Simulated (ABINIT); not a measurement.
The system is MnS.

```
Mn S
1.0
     0.00000    2.60450    2.60450
     2.60450    0.00000    2.60450
     2.60450    2.60450    0.00000
Mn S
1 1
Direct
  0.00000 0.00000 0.00000
  0.50000 0.50000 0.50000
```

- Program: ABINIT 10.8.3 (patched build)
- Task: relaxation of cell and atoms
- Functional: LDA
- Potentials or basis: PseudoDojo NC SR LDA v0.4.1 standard
- Cutoff: 1306 eV
- k mesh: 7 × 7 × 7
- Occupations: fermi-dirac, width 0.05 eV
- Spin: collinear spin, ferromagnetic start
- Starting moments: [4.0, 0.0] μB

At the start: pressure -11.3 GPa; volume 17.67 Å³/atom.

Q: How do energy, volume and symmetry change on relaxing?

A: Over 6 steps the energy falls by 156.6 meV/atom and the volume is 13.63 Å³/atom (-22.8 %); space group Fm-3m (No. 225, to 0.05 Å); moment 3.42 μB per cell.

Step by step:
| step | energy change (eV) | largest force (eV/Å) | pressure (GPa) | volume (Å³) |
| --- | --- | --- | --- | --- |
| 1 | 0.0000 | 0.0000 | -11.26 | 35.33 |
| 2 | -0.0789 | 0.0000 | -9.70 | 34.13 |
| 3 | -0.2979 | 0.0000 | -2.25 | 28.57 |
| 4 | -0.3131 | 0.0000 | -0.29 | 27.33 |
| 5 | -0.3130 | 0.0000 | 0.56 | 27.16 |
| 6 | -0.3132 | 0.0000 | 0.00 | 27.27 |

Final structure:
```
CELL_PARAMETERS angstrom
0.00000 2.38901 2.38901
2.38901 0.00000 2.38901
2.38901 2.38901 0.00000
ATOMIC_POSITIONS crystal
Mn 0.00000 0.00000 0.00000
S 0.50000 0.50000 0.50000
```

Caveat: the volume moved by over 15 %; the volume moved by -23 % from the deposited cell, more than functionals usually miss; a cell with one magnetic atom can't hold antiferromagnetic order, which such compounds often take.

Timing: a run of the LDA cell relaxation behind this (2 atoms in its input) took 3.9 min (wall time) on 4 MPI ranks of Arm Neoverse V1. Command: `mpirun --bind-to none -np 4 abinit run.abi > log 2>&1`. The host was shared with other jobs.
